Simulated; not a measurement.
# In2O3: rattled cells

This session takes In2O3 and sets out to compute energies and forces of randomly disturbed cells.

Program: an electronic-structure code. Level of theory: DFT LDA, scalar-relativistic, plane waves, PAW. These are calculated values, not measurements.

1 further run of the same task is left out (set aside as unsound or not needed). Runs told in other sessions of the task aren't counted.

### 1 The system as given

Symmetry: R-3c, No. 167, trigonal system. The conventional cell has a = 5.462 Å, b = 5.462 Å, c = 14.372 Å, α = 90.00°, β = 90.00°, γ = 120.00°. In (site symmetry 3) is surrounded by 6 O at 2.11 to 2.24 Å. O (site symmetry 2) has 4 In at 2.11 to 2.24 Å in its first shell of neighbours.

Structure file:

```cif
data_structure
_symmetry_space_group_name_H-M 'R-3c:H'
_symmetry_Int_Tables_number 167
_cell_length_a 5.4618
_cell_length_b 5.4618
_cell_length_c 14.3721
_cell_angle_alpha 90.000
_cell_angle_beta 90.000
_cell_angle_gamma 120.000
_cell_volume 371.30
loop_
_atom_site_label
_atom_site_type_symbol
_atom_site_symmetry_multiplicity
_atom_site_Wyckoff_symbol
_atom_site_fract_x
_atom_site_fract_y
_atom_site_fract_z
_atom_site_occupancy
In1 In 12 c 0.66667 0.33333 0.19101 1
O1 O 18 e 0.62887 0.66667 0.41667 1
```

It is the result of an earlier relaxation at this level (volume 12.38 Å³/atom; gap on the mesh: 1.29 eV).

### 2 The reference cell

Reference values: F = -25161.3685 eV; pressure -0.01 GPa; largest force 0.000 eV/Å; gap on the mesh 1.29 eV. It was computed beforehand with the settings of the runs below.

### 3 Next: rattled cells

All atoms are moved at random with no net shift, in some cells together with a random strain.

### 4 rms move = 0.264 Å

Input file input.yaml:

```yaml
crystal:
  lattice:
    - [2.7308926294, 1.5766815947, 4.7907162607]
    - [-2.7308926294, 1.5766815947, 4.7907162607]
    - [0.0, -3.1533631895, 4.7907162607]
  atoms:
    - { symbol: In, position: [0.3313062985, 0.405276554, 0.3340336567] }
    - { symbol: In, position: [0.1970445803, 0.084627827, 0.1521475911] }
    - { symbol: In, position: [0.6327242699, 0.6816698468, 0.6514041621] }
    - { symbol: In, position: [0.7991057142, 0.8567412249, 0.8999655861] }
    - { symbol: O, position: [0.533358544, 0.914067858, 0.2484009395] }
    - { symbol: O, position: [0.2044330661, 0.5913956235, 0.935024764] }
    - { symbol: O, position: [0.9577913399, 0.2853812171, 0.5208679671] }
    - { symbol: O, position: [0.4592419659, -0.0077756839, 0.8145462562] }
    - { symbol: O, position: [0.7846242597, 0.4380858894, 0.0437645653] }
    - { symbol: O, position: [0.1003699615, 0.7505296432, 0.3998445121] }
basis:
  ecutwfc: 420
kpoints:
  mp_grid: { grid: [6, 6, 6] }
hamiltonian:
  xc: lda
scf:
  occupations: { method: gaussian, width: 0.05 }
output:
  forces: true
  stress: true
  eigenvalues: true
```

The run is started by

```console
$ dft run input.yaml --threads 2 --pin off --max-ram 5120MiB --backend cpu --events-out ev --progress --plain --runs-dir out
```

Log:

```text
Warning: RAYON_NUM_THREADS=2 ignored (pool sized by the plan → 2); use --threads N
Engine: dft, x86_64-unknown-linux-gnu
Pseudopotentials: kind: paw
Pseudopotential: In, paw, valence charge 13, recommended cutoff 420 eV (normal), In.paw
Pseudopotential: O, paw, valence charge 6, recommended cutoff 420 eV (normal), O.paw
Functional definition: SPW92
  exchange = slater_x
  correlation = pw_c
Crystal: 10 atoms, lattice volume = 123.766 Å³
Basis set: ecut = 420 eV, 2417 PW (Γ)
Bands: 54, of which v1, the nominal top of the filled ones, is band 44 counted from 1 (43 counted from 0)
Symmetry: 1 space group operations
Space group: P1 (ITA 1), of the structure as read, at distance tolerance 5.0e-5 Å
k-points: 112 of 216 (time reversal used)
Non-local potential: In, projectors of the file, l = 0: 2, l = 1: 2, l = 2: 2, l = 3: 2
Non-local potential: O, projectors of the file, l = 0: 2, l = 1: 2, l = 2: 1
PAW form: soft (Blöchl's): semilocal exchange-correlation on the pseudo side does not see the compensation charge
PAW frozen core: In, regenerated for the run's functional, and the local potential with it (the file was generated under x = pbe(κ = 0.804, μ = 0.2195149727645171), c = pbe(β = 0.06672455060314922))
PAW frozen core: O, regenerated for the run's functional, and the local potential with it (the file was generated under x = pbe(κ = 0.804, μ = 0.2195149727645171), c = pbe(β = 0.06672455060314922))
PAW one-centre angular grid: In, 590 points (default); XC on 64 Gauss nodes
PAW one-centre angular grid: O, 110 points (default); XC on 64 Gauss nodes
Initial density: superposition of atomic densities (neutral atoms: chi_scale 0, normalization atom), corrected by the library's trained network
Initial wavefunctions: pseudopotential atomic-orbital guess
Functional: x = slater, c = lda
SCF iter   1: F=—  HF=-25154.850635 eV  |F-HF|=—  |Δ(HF+E_count)|=         —  Δρ=1.99e-2  dr2=4.25e-1  ethr=1.77e-3  ⟨swp⟩=6.1  Hψ=26143  notcnv=0  defer=42
preconditioner: auto → Resta (q_TF=auto, 2.578 Å⁻¹)  ε∞=4.7  [insulator: Δε(μ)=0.581 eV  Ē_g=16.178 eV  σ=0.050 eV  W_gap=1.00  n_scr=32 (ndim 8)  ℏωp=31.3 eV  f_vac=0.031  D(μ)=0.00/eV (n_scr^D=0)  ε∞_Penn≈4.7]
SCF iter   2: F=—  HF=-25154.735935 eV  |F-HF|=—  |Δ(HF+E_count)|=   1.15e-1  Δρ=5.58e-3  dr2=1.90e-2  ethr=4.83e-4  ⟨swp⟩=2.2  Hψ=9753  notcnv=0  defer=474
SCF iter   3: F=—  HF=-25154.730381 eV  |F-HF|=—  |Δ(HF+E_count)|=   5.55e-3  Δρ=2.33e-3  dr2=4.58e-3  ethr=2.16e-5  ⟨swp⟩=2.4  Hψ=10274  notcnv=0  defer=362
automatic band count: iteration 3 solves 53 bands in place of 54: the levels show a gap, and the empty bands left out lie too high to hold charge; the band table lists the bands solved (type scf.n_extra_bands for more)
SCF iter   4: F=—  HF=-25154.729157 eV  |F-HF|=—  |Δ(HF+E_count)|=   1.22e-3  Δρ=1.01e-3  dr2=1.04e-3  ethr=5.20e-6  ⟨swp⟩=3.0  Hψ=10502  notcnv=0  defer=362
SCF iter   5: F=—  HF=-25154.728943 eV  |F-HF|=—  |Δ(HF+E_count)|=   2.14e-4  Δρ=3.16e-4  dr2=9.54e-5  ethr=1.19e-6  ⟨swp⟩=2.0  Hψ=7567  notcnv=0  defer=362
SCF iter   6: F=—  HF=-25154.728934 eV  |F-HF|=—  |Δ(HF+E_count)|=   9.47e-6  Δρ=1.10e-4  dr2=1.48e-5  ethr=1.08e-7  ⟨swp⟩=2.1  Hψ=7206  notcnv=0  defer=362
SCF iter   7: F=—  HF=-25154.728932 eV  |F-HF|=—  |Δ(HF+E_count)|=   1.16e-6  Δρ=5.33e-5  dr2=3.21e-6  ethr=1.69e-8  ⟨swp⟩=2.0  Hψ=9636  notcnv=0  defer=362
SCF iter   8: F=—  HF=-25154.728932 eV  |F-HF|=—  |Δ(HF+E_count)|=   2.62e-8  Δρ=2.21e-5  dr2=5.74e-7  ethr=3.65e-9  ⟨swp⟩=2.0  Hψ=9916  notcnv=0  defer=362
SCF iter   9: F=-25154.728932 eV  HF=-25154.728932 eV  |F-HF|=1.42e-8  |Δ(HF+E_count)|=   6.49e-8  Δρ=6.23e-6  dr2=5.56e-8  ethr=1.14e-10  ⟨swp⟩=8.6  Hψ=27404  notcnv=0
SCF 1 converged in 9 iterations: F = -25154.728932 eV  dr2 = 5.56e-8
SCF converged after 9 iterations
Free energy (F): -25154.728932 eV
Harris-Foulkes:  -25154.728932 eV  (|F-HF|=1.42e-8)
Internal energy: -25154.728932 eV  (E = F + TS)
E sigma→0 (E₀):  -25154.728932 eV
Fermi energy:    9.721128 eV
--- Per-component energies (eV) ---
  E_band       = 18.761931
  E_kinetic    = 2052.366642
  E_local      = -6261.269246  (includes V_loc(G=0)·N_el)
  E_nonlocal   = 1804.585891
  E_hartree    = 2429.929968
  E_xc         = -1288.787914
  E_vxc        = -964.436233  (∫ρ·V_xc dr)
  E_paw        = -16971.078213  (= ΣΔE_a)
  E_vpaw       = -1472.370508  (= ΣTr[D̂ρ^β])
  E_aug_tail   = 0.015156  (compensation charges beyond the density's cutoff)
  E_ewald      = -6922.210890
  E_core_change = 1.719675  (= ΣΔE_core)
  E_smearing   = -0.000000  (= −TS)
  E_closure    = -0.000000  (closes the sum)
  Σ components = -25154.728932   (vs F -25154.728932, Δ=0.00e0)
--- Forces (eV/Å), atoms counted from 1 ---
  atom   1  In     5.76445015     0.17100796    -3.08868978
  atom   2  In   -11.93668531    -0.42704027     1.85154609
  atom   3  In     2.15382281     0.01617827    -3.69073296
  atom   4  In     7.03691999     6.94394402     2.76911394
  atom   5  O     -0.06235021    -4.89385642     7.37566523
  atom   6  O      2.38711252     0.79246802     1.31038512
  atom   7  O      0.07994876    -1.18101397    -0.11224331
  atom   8  O     -1.28707864     5.76395147    -4.29511855
  atom   9  O      0.11324280    -1.40017485    -1.95113828
  atom  10  O     -4.24938713    -5.78543084    -0.16878497
  max |Σ_I F_I| component: 3.34e-5 eV/Å
--- Stress (GPa, compression-positive) ---
       30.688881       9.600442      -7.584995
        9.600442      23.074521      -4.892075
       -7.584996      -4.892076      28.109607
  P = ⅓ Tr σ = 27.2910 GPa (272.910 kbar)
--- Band table (eV; the first three rows and the last of 112) ---
  k-point 0: bands = ["-10.1805", "-9.5702", "-9.2096", "-7.4757", "-6.9740", "-6.7154", "-3.9830", "-3.8336", "-3.6934", "-3.5716", "-3.5392", "-3.4578", "-3.4072", "-3.3623", "-3.2921", "-3.2826", "-3.1385", "-3.0696", "-3.0415", "-2.9695", "-2.8017", "-2.7383", "-2.5450", "-2.2634", "-1.5768", "-1.1562", "2.5731", "3.3632", "4.1254", "4.7428", "5.2308", "5.9054", "6.0080", "6.0819", "6.6111", "7.7966", "8.0190", "8.0818", "8.4377", "8.5313", "8.7568", "8.9118", "9.0230", "9.3482", "10.0940", "13.9740", "15.2541", "15.8809", "16.6442", "17.2147", "17.7832", "18.5253", "18.6350"]
  k-point 1: bands = ["-10.1537", "-9.5670", "-9.2232", "-7.4674", "-6.9852", "-6.7441", "-3.9831", "-3.8218", "-3.6933", "-3.5908", "-3.5240", "-3.4607", "-3.4180", "-3.3776", "-3.2902", "-3.2296", "-3.1413", "-3.0684", "-3.0165", "-2.9603", "-2.8013", "-2.7527", "-2.5200", "-2.2562", "-1.6234", "-1.3252", "2.7477", "3.3702", "4.1538", "4.7320", "5.1080", "5.8868", "6.2716", "6.4672", "6.7824", "7.4164", "7.7503", "8.0247", "8.2832", "8.4254", "8.6842", "8.8248", "8.9635", "9.1849", "10.8821", "13.9771", "15.2106", "16.0021", "16.5307", "17.1949", "17.5700", "18.3015", "18.9185"]
  k-point 2: bands = ["-10.0990", "-9.5576", "-9.2533", "-7.4469", "-7.0102", "-6.8042", "-3.9961", "-3.7817", "-3.6758", "-3.6209", "-3.5417", "-3.4688", "-3.4121", "-3.3626", "-3.2522", "-3.2005", "-3.1478", "-3.0671", "-2.9955", "-2.9163", "-2.7982", "-2.7821", "-2.4681", "-2.2168", "-1.7982", "-1.5846", "3.0343", "3.6306", "3.8965", "4.7906", "5.3530", "5.9749", "6.2732", "6.7234", "7.0132", "7.1303", "7.5373", "7.8523", "8.1195", "8.2679", "8.4340", "8.6876", "8.9434", "9.0908", "12.0408", "13.8150", "14.9988", "15.7785", "16.5555", "17.1620", "17.8183", "18.4040", "19.0948"]
  k-point 111: bands = ["-10.0786", "-9.5184", "-9.2969", "-7.3853", "-7.1645", "-6.7674", "-4.0203", "-3.8354", "-3.6545", "-3.6453", "-3.5865", "-3.5076", "-3.4065", "-3.3875", "-3.3433", "-3.2528", "-3.0805", "-3.0014", "-2.9226", "-2.8587", "-2.8313", "-2.6718", "-2.4817", "-2.2271", "-1.7184", "-1.6070", "2.8909", "3.9617", "4.7447", "4.9994", "5.3392", "5.7175", "5.9734", "6.3505", "6.6808", "6.9354", "7.4458", "7.6030", "8.0245", "8.2565", "8.4652", "8.6947", "8.9643", "9.1709", "12.6722", "13.2071", "14.9231", "16.4373", "16.8473", "17.2087", "17.7310", "18.2675", "18.7040"]
```

Wall time 80 s (2 threads of Intel Xeon at 2.50GHz (Skylake/Cascade Lake), shared host); peak memory 0.76 GiB.

### 5 Point rms move = 0.245 Å

Input file input.yaml:

```yaml
crystal:
  lattice:
    - [2.4739021035, 1.6494374465, 5.0418592459]
    - [-2.6630623257, 1.8729825574, 5.0761165021]
    - [0.0990156339, -3.063366295, 4.9079078487]
  atoms:
    - { symbol: In, position: [0.3549926821, 0.3282772875, 0.3944032719] }
    - { symbol: In, position: [0.125750761, 0.1504672051, 0.1449839908] }
    - { symbol: In, position: [0.6838915245, 0.5557630025, 0.6474304333] }
    - { symbol: In, position: [0.8672273445, 0.8376386479, 0.867865069] }
    - { symbol: O, position: [0.5506507898, 0.9806628984, 0.2728322318] }
    - { symbol: O, position: [0.2265746046, 0.5483751784, 0.9783983821] }
    - { symbol: O, position: [0.9456225522, 0.278319486, 0.5519762755] }
    - { symbol: O, position: [0.4681672627, 0.1051853273, 0.6967818791] }
    - { symbol: O, position: [0.765416694, 0.4690811152, 0.0311510747] }
    - { symbol: O, position: [0.0117057847, 0.7462298516, 0.4141773917] }
basis:
  ecutwfc: 420
kpoints:
  mp_grid: { grid: [6, 6, 6] }
hamiltonian:
  xc: lda
scf:
  occupations: { method: gaussian, width: 0.05 }
output:
  forces: true
  stress: true
  eigenvalues: true
```

The run is started by

```console
$ dft run input.yaml --threads 2 --pin off --max-ram 5120MiB --backend cpu --events-out ev --progress --plain --runs-dir out
```

Log:

```text
Warning: RAYON_NUM_THREADS=2 ignored (pool sized by the plan → 2); use --threads N
[... 7 set-up lines as earlier in the session ...]
Crystal: 10 atoms, lattice volume = 123.794 Å³
Basis set: ecut = 420 eV, 2423 PW (Γ)
Bands: 54, of which v1, the nominal top of the filled ones, is band 44 counted from 1 (43 counted from 0)
[... 2 set-up lines as earlier in the session ...]
k-points: 112 of 216 (time reversal used)
[... 10 set-up lines as earlier in the session ...]
SCF iter   1: F=—  HF=-25151.363782 eV  |F-HF|=—  |Δ(HF+E_count)|=         —  Δρ=2.02e-2  dr2=4.42e-1  ethr=1.77e-3  ⟨swp⟩=6.1  Hψ=26174  notcnv=0  defer=52
preconditioner: auto → Resta (q_TF=auto, 2.577 Å⁻¹)  ε∞=4.9  [insulator: Δε(μ)=0.191 eV  Ē_g=15.927 eV  σ=0.050 eV  W_gap=0.99  n_scr=36 (ndim 8)  ℏωp=31.3 eV  f_vac=0.025  D(μ)=0.01/eV (n_scr^D=0)  ε∞_Penn≈4.9]
SCF iter   2: F=—  HF=-25151.249996 eV  |F-HF|=—  |Δ(HF+E_count)|=   1.14e-1  Δρ=6.20e-3  dr2=2.26e-2  ethr=5.03e-4  ⟨swp⟩=2.1  Hψ=9326  notcnv=0  defer=512
SCF iter   3: F=—  HF=-25151.243459 eV  |F-HF|=—  |Δ(HF+E_count)|=   6.54e-3  Δρ=2.50e-3  dr2=5.70e-3  ethr=2.57e-5  ⟨swp⟩=2.8  Hψ=10929  notcnv=0  defer=400
automatic band count: iteration 3 solves 53 bands in place of 54: the levels show a gap, and the empty bands left out lie too high to hold charge; the band table lists the bands solved (type scf.n_extra_bands for more)
SCF iter   4: F=—  HF=-25151.241926 eV  |F-HF|=—  |Δ(HF+E_count)|=   1.53e-3  Δρ=1.10e-3  dr2=1.22e-3  ethr=6.48e-6  ⟨swp⟩=3.0  Hψ=10449  notcnv=0  defer=400
SCF iter   5: F=—  HF=-25151.241677 eV  |F-HF|=—  |Δ(HF+E_count)|=   2.49e-4  Δρ=3.73e-4  dr2=1.47e-4  ethr=1.39e-6  ⟨swp⟩=2.0  Hψ=9924  notcnv=0  defer=400
SCF iter   6: F=—  HF=-25151.241660 eV  |F-HF|=—  |Δ(HF+E_count)|=   1.73e-5  Δρ=1.55e-4  dr2=2.92e-5  ethr=1.67e-7  ⟨swp⟩=2.0  Hψ=9085  notcnv=0  defer=400
SCF iter   7: F=—  HF=-25151.241782 eV  |F-HF|=—  |Δ(HF+E_count)|=   1.22e-4  Δρ=5.37e-5  dr2=3.45e-6  ethr=3.32e-8  ⟨swp⟩=2.0  Hψ=10212  notcnv=0  defer=400
SCF iter   8: F=—  HF=-25151.241782 eV  |F-HF|=—  |Δ(HF+E_count)|=   1.23e-7  Δρ=2.31e-5  dr2=6.32e-7  ethr=3.92e-9  ⟨swp⟩=2.0  Hψ=7488  notcnv=0  defer=400
SCF iter   9: F=-25151.241782 eV  HF=-25151.241782 eV  |F-HF|=3.59e-8  |Δ(HF+E_count)|=   8.84e-8  Δρ=8.04e-6  dr2=8.10e-8  ethr=1.14e-10  ⟨swp⟩=8.7  Hψ=30433  notcnv=0
SCF 1 converged in 9 iterations: F = -25151.241782 eV  dr2 = 8.10e-8
SCF converged after 9 iterations
Free energy (F): -25151.241782 eV
Harris-Foulkes:  -25151.241782 eV  (|F-HF|=3.59e-8)
Internal energy: -25151.241782 eV  (E = F + TS)
E sigma→0 (E₀):  -25151.241782 eV
Fermi energy:    9.838938 eV
--- Per-component energies (eV) ---
  E_band       = 24.380459
  E_kinetic    = 2048.449580
  E_local      = -6075.996468  (includes V_loc(G=0)·N_el)
  E_nonlocal   = 1805.660414
  E_hartree    = 2339.005634
  E_xc         = -1288.658852
  E_vxc        = -963.981251  (∫ρ·V_xc dr)
  E_paw        = -16968.125338  (= ΣΔE_a)
  E_vpaw       = -1467.788057  (= ΣTr[D̂ρ^β])
  E_aug_tail   = 0.015111  (compensation charges beyond the density's cutoff)
  E_ewald      = -7013.311538
  E_core_change = 1.719675  (= ΣΔE_core)
  E_smearing   = -0.000000  (= −TS)
  E_closure    = 0.000000  (closes the sum)
  Σ components = -25151.241782   (vs F -25151.241782, Δ=0.00e0)
--- Forces (eV/Å), atoms counted from 1 ---
  atom   1  In    -4.41028280     7.62217898    -2.73109908
  atom   2  In     2.80410455    -0.58113606     0.85335908
  atom   3  In   -31.99906108    -4.63737626    12.17260537
  atom   4  In    -2.64377457     0.81098420    -1.78117499
  atom   5  O      1.75341010     0.29051567    -3.92476946
  atom   6  O      2.36096375     0.93540289     0.75454383
  atom   7  O     29.71766791     3.03904167   -13.67056645
  atom   8  O      4.92710849    -7.92567751     6.20437027
  atom   9  O     -2.04014741    -0.36625587    -0.93027877
  atom  10  O     -0.46992200     0.81227173     3.05296320
  max |Σ_I F_I| component: 6.69e-5 eV/Å
--- Stress (GPa, compression-positive) ---
       78.215523       7.128931     -13.410468
        7.128931       3.819929     -12.733784
      -13.410469     -12.733785      12.167240
  P = ⅓ Tr σ = 31.4009 GPa (314.009 kbar)
--- Band table (eV; the first three rows and the last of 112) ---
  k-point 0: bands = ["-11.4768", "-8.7276", "-8.0765", "-7.7567", "-7.5246", "-6.7761", "-4.1888", "-4.0643", "-3.7626", "-3.6188", "-3.3838", "-3.3738", "-3.3395", "-3.2969", "-3.2757", "-3.2292", "-3.2006", "-3.1273", "-3.0543", "-2.8591", "-2.6489", "-2.6047", "-2.4799", "-2.2905", "-1.4770", "-1.3316", "2.9664", "3.6481", "4.4134", "5.0252", "5.4595", "5.7664", "6.0431", "6.3769", "6.6731", "7.9681", "8.1129", "8.2469", "8.4157", "8.5964", "8.8113", "8.9806", "9.1790", "9.6439", "10.0287", "13.7973", "14.8566", "15.8852", "16.4950", "17.3607", "17.9839", "18.0712", "18.4133"]
  k-point 1: bands = ["-11.4729", "-8.6814", "-8.0746", "-7.7725", "-7.5405", "-6.7986", "-4.1940", "-4.0695", "-3.7536", "-3.5873", "-3.4164", "-3.4010", "-3.3361", "-3.2836", "-3.2704", "-3.2219", "-3.1789", "-3.1110", "-3.0508", "-2.8725", "-2.6623", "-2.5862", "-2.4507", "-2.3326", "-1.5712", "-1.4018", "3.1120", "3.6522", "4.3179", "5.1833", "5.3714", "5.7852", "6.3923", "6.6826", "6.8431", "7.5926", "7.8656", "8.2153", "8.2520", "8.4001", "8.6645", "8.8735", "9.1324", "9.5232", "10.8704", "13.8083", "14.7747", "15.8290", "16.3986", "17.2590", "17.7321", "18.1135", "18.6147"]
  k-point 2: bands = ["-11.4654", "-8.5716", "-8.0811", "-7.8101", "-7.5729", "-6.8437", "-4.2017", "-4.0803", "-3.7260", "-3.5524", "-3.4426", "-3.4133", "-3.3372", "-3.2952", "-3.2494", "-3.1954", "-3.1380", "-3.0991", "-3.0646", "-2.8772", "-2.6990", "-2.5785", "-2.4309", "-2.3321", "-1.7756", "-1.5455", "3.3325", "3.8247", "4.2543", "5.2591", "5.5635", "6.1318", "6.3630", "6.7415", "7.2216", "7.3883", "7.5762", "7.8936", "8.1348", "8.2642", "8.4969", "8.7706", "9.0406", "9.3741", "12.1038", "13.6353", "14.5181", "15.4287", "16.5316", "17.0164", "17.7166", "18.2099", "18.6529"]
  k-point 111: bands = ["-11.4656", "-8.5411", "-8.0044", "-7.9818", "-7.5518", "-6.8552", "-4.2239", "-4.0581", "-3.7422", "-3.5365", "-3.4674", "-3.3819", "-3.3449", "-3.3178", "-3.2343", "-3.1923", "-3.1744", "-3.1287", "-2.9882", "-2.8041", "-2.6786", "-2.6185", "-2.4209", "-2.2391", "-1.7703", "-1.6896", "3.8398", "4.1982", "5.0161", "5.0929", "5.4182", "5.8598", "6.0994", "6.3988", "6.5591", "6.8868", "7.5495", "7.7780", "8.0285", "8.2506", "8.5582", "8.9044", "9.0435", "9.5425", "12.7508", "12.8914", "14.9991", "15.9359", "16.7653", "17.0110", "17.3402", "18.1795", "18.4937"]
```

It took 68 s on 2 threads of Intel Xeon at 2.50GHz (Skylake/Cascade Lake), shared host; peak memory 0.76 GiB.

(Part 1 of 2 ends here.)
